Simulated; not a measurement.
# CrAgSe2 (R3m): local probes and further properties, part 4 of 4

Aim: for CrAgSe2 (R3m) in the cell below, make these runs: field gradients and densities at the nuclei; the cell as listed in the source, atoms relaxed; band edges over the zone; levels beside the band edges.

DFT r²SCAN, scalar-relativistic, plane waves, PAW. Earlier steps stand in the parts before.

## (5) Levels beside the edges

input.yaml reads:

```yaml
crystal:
  lattice:
    - [0.0, 2.1528668779, 14.0734214572]
    - [-1.8644374073, -1.076433439, 14.0734214572]
    - [1.8644374073, -1.076433439, 14.0734214572]
  atoms:
    - { symbol: Cr, position: [-0.0023826844, -0.0023826844, -0.0023826844], spin: 3.22 }
    - { symbol: Ag, position: [0.0731480865, 0.0731480865, 0.0731480865] }
    - { symbol: Se, position: [0.1330818121, 0.1330818121, 0.1330818121] }
    - { symbol: Se, position: [0.3646527857, 0.3646527857, 0.3646527857] }
    - { symbol: Cr, position: [0.4976173156, 0.4976173156, 0.4976173156], spin: -3.22 }
    - { symbol: Ag, position: [0.5731480865, 0.5731480865, 0.5731480865] }
    - { symbol: Se, position: [0.6330818121, 0.6330818121, 0.6330818121] }
    - { symbol: Se, position: [0.8646527857, 0.8646527857, 0.8646527857] }
basis:
  ecutwfc: 500
  ecutrho_ratio: 4
kpoints:
  mp_grid: { grid: [8, 8, 8] }
hamiltonian:
  xc: r2scan
scf:
  occupations: { method: gaussian, width: 0.05 }
output:
  forces: true
  stress: true
  eigenvalues: true
  populations: true
  eigenstates:
    kpoints:
      - [0.0, 0.0, 0.0]
      - [0.0, -0.005934689, 0.005934689]
      - [0.0, 0.005934689, -0.005934689]
      - [0.006852788, -0.003426394, -0.003426394]
      - [-0.006852788, 0.003426394, 0.003426394]
      - [0.044797092, 0.044797092, 0.044797092]
      - [-0.044797092, -0.044797092, -0.044797092]
      - [0.004845653, -0.006619285, 0.001773632]
      - [-0.004845653, 0.006619285, -0.001773632]
      - [0.031676327, 0.027479869, 0.035872786]
      - [-0.031676327, -0.027479869, -0.035872786]
      - [0.03652198, 0.029253501, 0.029253501]
      - [-0.03652198, -0.029253501, -0.029253501]
      - [0.029820072, 0.020458989, 0.027311778]
      - [-0.029820072, -0.020458989, -0.027311778]
      - [0.273437, -0.466146, -0.466146]
      - [0.273437, -0.472080689, -0.460211311]
      - [0.273437, -0.460211311, -0.472080689]
      - [0.280289788, -0.469572394, -0.469572394]
      - [0.266584212, -0.462719606, -0.462719606]
      - [0.318234092, -0.421348908, -0.421348908]
      - [0.228639908, -0.510943092, -0.510943092]
      - [0.278282653, -0.472765285, -0.464372368]
      - [0.268591347, -0.459526715, -0.467919632]
      - [0.305113327, -0.438666131, -0.430273214]
      - [0.241760673, -0.493625869, -0.502018786]
      - [0.30995898, -0.436892499, -0.436892499]
      - [0.23691502, -0.495399501, -0.495399501]
      - [0.303257072, -0.445687011, -0.438834222]
      - [0.243616928, -0.486604989, -0.493457778]
    e_range: [-2.328861, 2.328861]
magnetization:
  spin_polarized: true
checkpoint:
  read: start.run
  write: ck
  compress: false
  write_wavefunctions: false
  write_every: 100000
```

It reads its starting density from start.run, saved by an earlier run on this cell.

Launch:

```console
dft run input.yaml --threads 8 --pin off --max-ram 22528MiB --backend cpu --events-out ev --progress --plain --runs-dir out
```

The program printed:

```text
Warning: RAYON_NUM_THREADS=8 ignored (pool sized by the plan → 8); use --threads N
basis.fft_grid_basis auto: the FFT boxes are laid along the combinations [[1, 0, -1], [0, 1, -1], [0, 0, 1]] of the cell's own vectors, 3.729, 3.729 and 14.237 Å long. The dense box has 30×30×108 points. Along the cell's own vectors, as sized, it would have 108×108×108, 12.96 times as many. Of the 6 symmetry operations that the crystal satisfies within crystal.symmetry.tolerance (time reversal apart; of a slab, those that keep its plane) the dense box along the cell's own vectors carries 6, and the one as laid loses 4 of those. basis.fft_grid_basis: typed keeps the cell's own vectors: state it where this run's energies or levels are differenced outside the engine with another run's, or held beside a run that keeps those vectors.
Engine: dft, x86_64-unknown-linux-gnu
Pseudopotentials: kind: paw
Pseudopotential: Cr, paw, valence charge 14, recommended cutoff 500 eV (meta_gga), Cr.paw
Pseudopotential: Ag, paw, valence charge 19, recommended cutoff 500 eV (meta_gga), Ag.paw
Pseudopotential: Se, paw, valence charge 16, recommended cutoff 500 eV (meta_gga), Se.paw
Functional definition: r2SCAN
  parameter k0 = 0.174
  parameter k1 = 0.065
  parameter a1 = 4.9479
  exchange = r2scan_x(k0 = k0, k1 = k1, a1 = a1)
  correlation = r2scan_c
Crystal: 8 atoms, lattice volume = 169.467 Å³
Basis set: ecut = 500 eV, 4293 PW (Γ), FFT grids on a1−a3, a2−a3, a3, exchange–correlation on 120×120×432 points (64 copies of the dense FFT grid, shifted against one another)
Bands: 82, of which v1, the nominal top of the filled ones, is band 65 counted from 1 (64 counted from 0)
Symmetry: 6 space group operations
Space group: R3m (ITA 160), of the structure as read, at distance tolerance 5.5e-5 Å
Magnetic group: BNS 160.68 (UNI 1298), of the structure as read, at distance tolerance 5.5e-5 Å
k-points: 65 of 512 (time reversal used)
Non-local potential: Cr, projectors of the file, l = 0: 3, l = 1: 2, l = 2: 3, l = 3: 1
Non-local potential: Ag, projectors of the file, l = 0: 3, l = 1: 2, l = 2: 2, l = 3: 1
Non-local potential: Se, projectors of the file, l = 0: 2, l = 1: 2, l = 2: 3, l = 3: 1
PAW form: soft (Blöchl's): semilocal exchange-correlation on the pseudo side does not see the compensation charge
PAW frozen core: Cr, regenerated for the run's functional (the file was generated under x = pbe(κ = 0.804, μ = 0.2195149727645171), c = pbe(β = 0.06672455060314922))
PAW frozen core: Ag, regenerated for the run's functional (the file was generated under x = pbe(κ = 0.804, μ = 0.2195149727645171), c = pbe(β = 0.06672455060314922))
PAW frozen core: Se, regenerated for the run's functional (the file was generated under x = pbe(κ = 0.804, μ = 0.2195149727645171), c = pbe(β = 0.06672455060314922))
PAW one-centre angular grid: Cr, 590 points (default); XC on 160 Gauss nodes
PAW one-centre angular grid: Ag, 590 points (default); XC on 160 Gauss nodes
PAW one-centre angular grid: Se, 590 points (default); XC on 160 Gauss nodes
Initial density: read from a saved state, or passed on in memory by an earlier SCF of this step, an earlier step, the calling program or the single point that the run made first
Stability of the state it starts from, as read at its close in the collinear treatment: not read, because the mixer in use, unlike msr1, does not test its closes by its own steps (another_mixer); its run was given moments
Starting moments: Σ|m| = 6.44 μB on 2 of 8 sites; this step starts from the density that it was given
Initial wavefunctions: pseudopotential atomic-orbital guess
Functional: x = r2scan, c = r2scan; τ floored in thin density (d = 2e-4 eV/Å³)
the translation (0.5, 0.5, 0.5) carries every atom to within crystal.symmetry.tolerance of an atom of its element with the starting moment reversed, but both spin channels are solved: the run starts from a saved state that isn't shown to keep it, or this solve from the single point that its walk made first
iter 1 solved again at ethr=6.62e-8 eV; its pass at ethr=3.10e-3 eV (dr2=8.60e-5 eV) is discarded
SCF iter   1: F=—  HF=-43890.466744 eV  |F-HF|=—  |Δ(HF+E_count)|=         —  Δρ=1.96e-7 (↑1.93e-7 ↓1.96e-7)  dr2=1.42e-10  dr2_τ=3.77e-12  dr2_m=3.41e-11  M=0.000 μB ∫|m|=7.146 μB  β_m=0.30  ethr=6.62e-8  ⟨swp⟩=3.2  Hψ=61777  notcnv=0
eigensolver tolerance schedule: the retry pair's looser diagonalisation over-reported the residual by 604059.59 of it (diagonalisation noise at an unbounded share of the residual, at the tolerance the schedule requests for it); recorded, not acted on — ethr = c·dr2/N_el stays at c = 1.0e-1
preconditioner: auto → Resta (q_TF=auto, 2.610 Å⁻¹)  ε∞=6.2  [insulator: Δε(μ)=0.835 eV  Ē_g=9.508 eV  σ=0.050 eV  W_gap=1.00  n_scr=58 (ndim 8)  ℏωp=21.7 eV  f_vac=0.082  D(μ)=0.00/eV (n_scr^D=0)  ε∞_Penn≈6.2]
spin=Collinear: Resta preconditioning applied to the charge; magnetization (m = ρ↑ − ρ↓) channel mixes plain (no charge-response kernel on spin).
SCF iter   2: F=-43890.466744 eV  HF=-43890.466744 eV  |F-HF|=8.73e-11  |Δ(HF+E_count)|=   7.60e-8  Δρ=1.06e-7 (↑1.05e-7 ↓1.06e-7)  dr2=1.13e-10  dr2_τ=3.16e-12  dr2_m=5.27e-13  M=0.000 μB ∫|m|=7.146 μB  ethr=1.00e-12  ⟨swp⟩=6.9  Hψ=43526  notcnv=0
SCF 1 converged in 2 iterations: F = -43890.466744 eV  dr2 = 1.13e-10
this state was not tested for a lower state beside it, because the mixer in use, unlike msr1, does not test its closes by its own steps (another_mixer; see scf.mixing.algorithm and scf.lower_state_search)
NSCF: frozen V_eff on 30 k-points
SCF converged after 2 iterations
Magnetization: 0.0000 μB (65.0000 up, 65.0000 down)
Absolute magnetization: 7.1244 μB (∫|ρ↑−ρ↓|, with the PAW one-centre terms)
Spin contamination: 3.2149 ħ² per cell (⟨S²⟩ above its minimum at these occupations)
Per-site moments (μB) at R_I (Å): [(2.9313536649452505, 1.0411260872410812), (0.0005940171622541246, 1.0437973175878594), (0.11078547358949713, 1.0411260872410817), (-0.07145503969868153, 1.0644991938257458), (-2.9313536854239914, 1.0411260872410817), (-0.0005940166585497319, 1.043797317587858), (-0.1107854682839245, 1.0411260872410812), (0.07145504323150902, 1.0644991938257473)]
Free energy (F): -43890.466744 eV
Harris-Foulkes:  -43890.466744 eV  (|F-HF|=8.73e-11)
Internal energy: -43890.466744 eV  (E = F + TS)
E sigma→0 (E₀):  -43890.466744 eV
Fermi energy:    10.735031 eV
--- Per-component energies (eV) ---
  E_band       = -2730.710328
  E_kinetic    = 2216.397428
  E_local      = -18650.288380  (includes V_loc(G=0)·N_el)
  E_nonlocal   = -2047.795106
  E_hartree    = 8773.105477
  E_xc         = -1021.764790
  E_vxc        = -1342.815879  (∫ρ·V_xc dr)
  E_paw        = -17960.837484  (= ΣΔE_a)
  E_vpaw       = -535.450908  (= ΣTr[D̂ρ^β])
  E_aug_tail   = -0.000266  (compensation charges beyond the density's cutoff)
  E_vtau       = 83.032143  (kinetic-family band-sum trace: ∫τ·v_τ [+ j·A + Jᵃ·Aᵃ] dr)
  E_ewald      = -15190.661267
  E_core_change = -8.622357  (= ΣΔE_core)
  E_smearing   = -0.000000  (= −TS)
  E_closure    = -0.000000  (closes the sum)
  Σ components = -43890.466744   (vs F -43890.466744, Δ=0.00e0)
--- Forces (eV/Å), atoms counted from 1 ---
  atom   1  Cr     0.00000000     0.00000000    -0.00337577
  atom   2  Ag     0.00000000    -0.00000000     0.00038231
  atom   3  Se     0.00000000    -0.00000000     0.00451377
  atom   4  Se    -0.00000000     0.00000000    -0.00152351
  atom   5  Cr     0.00000000     0.00000000    -0.00337571
  atom   6  Ag     0.00000000    -0.00000000     0.00038230
  atom   7  Se     0.00000000    -0.00000000     0.00451382
  atom   8  Se    -0.00000000     0.00000000    -0.00152359
  max |Σ_I F_I| component: 6.38e-6 eV/Å
--- Stress (GPa, compression-positive) ---
       -0.024475      -0.000000      -0.000000
       -0.000000      -0.024475      -0.000000
       -0.000000      -0.000000      -0.012029
  P = ⅓ Tr σ = -0.0203 GPa (-0.203 kbar)
--- Band table (eV; the first three rows and the last of 130) ---
  k-point 0 ↑: bands = ["-83.3895", "-83.3846", "-65.5976", "-61.6728", "-46.0836", "-46.0678", "-46.0176", "-46.0176", "-46.0176", "-46.0176", "-37.9387", "-37.9387", "-37.9362", "-37.9296", "-37.9296", "-37.9257", "-37.9257", "-37.9225", "-37.9131", "-37.9131", "-37.8051", "-37.7979", "-37.7979", "-37.7851", "-37.7767", "-37.7767", "-37.7752", "-37.7752", "-37.7461", "-37.7461", "-35.7808", "-35.7752", "-35.7752", "-31.8431", "-31.8007", "-31.8007", "-4.1980", "-4.0754", "-3.0861", "-2.8639", "4.4069", "4.8614", "5.7891", "6.0619", "6.0619", "6.1510", "6.1510", "6.5174", "6.5174", "6.5252", "6.5252", "6.7234", "6.8305", "7.1630", "7.1630", "8.0721", "8.0721", "8.5193", "8.5193", "8.9892", "9.4226", "9.9563", "9.9563", "10.3192", "10.3192", "12.2059", "12.3677", "12.3677", "12.6672", "12.6672", "13.0713", "14.1556", "14.1556", "14.5896", "15.4556", "16.0193", "16.4966", "18.3036", "18.4206", "18.4206", "19.0057", "19.0057"]
  k-point 1 ↑: bands = ["-83.3895", "-83.3846", "-65.5975", "-61.6726", "-46.0835", "-46.0677", "-46.0183", "-46.0182", "-46.0178", "-46.0178", "-37.9387", "-37.9387", "-37.9361", "-37.9296", "-37.9295", "-37.9257", "-37.9257", "-37.9224", "-37.9131", "-37.9129", "-37.8050", "-37.7980", "-37.7979", "-37.7850", "-37.7767", "-37.7766", "-37.7752", "-37.7751", "-37.7461", "-37.7459", "-35.7802", "-35.7775", "-35.7756", "-31.8425", "-31.8034", "-31.8013", "-4.0627", "-3.9414", "-3.0251", "-2.8138", "4.5618", "4.9176", "5.8057", "5.9224", "6.0592", "6.0794", "6.1510", "6.4017", "6.4573", "6.5414", "6.5497", "6.5527", "6.8721", "7.0923", "7.2444", "8.0004", "8.0860", "8.3832", "8.4084", "8.9058", "9.1380", "9.5669", "9.6946", "9.8641", "10.1904", "11.9088", "12.3699", "12.5484", "12.6145", "12.7040", "13.3301", "13.6343", "13.9615", "14.8744", "16.2853", "16.7888", "17.2607", "17.9491", "18.5882", "18.8879", "18.9775", "19.0419"]
  k-point 2 ↑: bands = ["-83.3895", "-83.3845", "-65.5973", "-61.6723", "-46.0833", "-46.0676", "-46.0198", "-46.0198", "-46.0182", "-46.0182", "-37.9388", "-37.9388", "-37.9359", "-37.9296", "-37.9291", "-37.9258", "-37.9258", "-37.9222", "-37.9130", "-37.9125", "-37.8048", "-37.7980", "-37.7979", "-37.7848", "-37.7769", "-37.7766", "-37.7751", "-37.7747", "-37.7459", "-37.7454", "-35.7834", "-35.7786", "-35.7768", "-31.8410", "-31.8101", "-31.8027", "-3.7001", "-3.5811", "-2.8807", "-2.6958", "4.8412", "4.9865", "5.4892", "5.6638", "5.9048", "6.0210", "6.1017", "6.1858", "6.3259", "6.4686", "6.6484", "6.6642", "6.8013", "7.0246", "7.4369", "7.4431", "7.7580", "8.0534", "8.2220", "8.5024", "8.9396", "9.1654", "9.2833", "9.7401", "9.8368", "11.2890", "12.2094", "12.4217", "12.8235", "13.0771", "13.1545", "13.7312", "14.1422", "14.8672", "16.3356", "16.7391", "17.0384", "17.3860", "18.2305", "18.8695", "19.2759", "19.3834"]
  k-point 64 ↓: bands = ["-83.3895", "-83.3846", "-65.5976", "-61.6728", "-46.0836", "-46.0678", "-46.0176", "-46.0176", "-46.0176", "-46.0176", "-37.9387", "-37.9387", "-37.9362", "-37.9296", "-37.9296", "-37.9257", "-37.9257", "-37.9225", "-37.9131", "-37.9131", "-37.8051", "-37.7979", "-37.7979", "-37.7851", "-37.7767", "-37.7767", "-37.7752", "-37.7752", "-37.7461", "-37.7461", "-35.7808", "-35.7752", "-35.7752", "-31.8431", "-31.8007", "-31.8007", "-4.1730", "-4.1072", "-3.0434", "-2.9006", "4.5212", "4.7604", "5.9356", "6.0167", "6.0821", "6.0821", "6.1270", "6.1270", "6.5182", "6.5182", "6.5238", "6.5238", "7.1766", "7.1766", "7.8912", "8.0604", "8.0604", "8.3981", "8.5087", "8.5087", "9.3250", "10.0926", "10.0926", "10.1890", "10.1890", "12.3654", "12.3654", "12.6798", "12.6798", "12.7674", "13.3624", "13.5117", "14.1534", "14.1534", "15.6711", "16.0446", "17.0932", "17.6929", "18.4474", "18.4474", "18.9624", "18.9624"]
--- Löwdin populations: 8 sites ---
  site symbol       q [e]    m [muB]
     0     Cr     13.2270     3.2327
     1     Ag     18.4692    -0.0071
     2     Se     16.4722     0.1799
     3     Se     16.6123    -0.1033
     4     Cr     13.2270    -3.2327
     5     Ag     18.4692     0.0071
     6     Se     16.4722    -0.1799
     7     Se     16.6123     0.1033
  spilling = 0.003373 (of n_electrons = 130.000000)
```

Wall time 22 s (8 threads of Intel Xeon 6975P-C (Granite Rapids), shared host); peak memory 2.3 GiB.

In short: volume 21.183 Å³/atom, pressure -0.02 GPa, mesh gap 0.83 eV, moments in the atoms' spheres Cr 2.93, -2.93; Se 0.11, -0.07, -0.11, 0.07 μB.

## (6) Outcome

What follows sums up all 4 parts.

| quantity | value |
| --- | --- |
| largest field gradient | -9.87 × 10²¹ V/m² at Ag6 |
| largest field gradient (listed cell) | -10.03 × 10²¹ V/m² at Ag2 |
| pressure at the listed cell | 1.2 GPa |
| electron masses along seven directions | 0.32 to 0.57 mₑ |
| hole masses along seven directions | 0.19 to 1.30 mₑ |

What this shows: At the listed cell this level shows 1.2 GPa: it wants a larger volume, 21.18 against 20.77 Å³/atom.
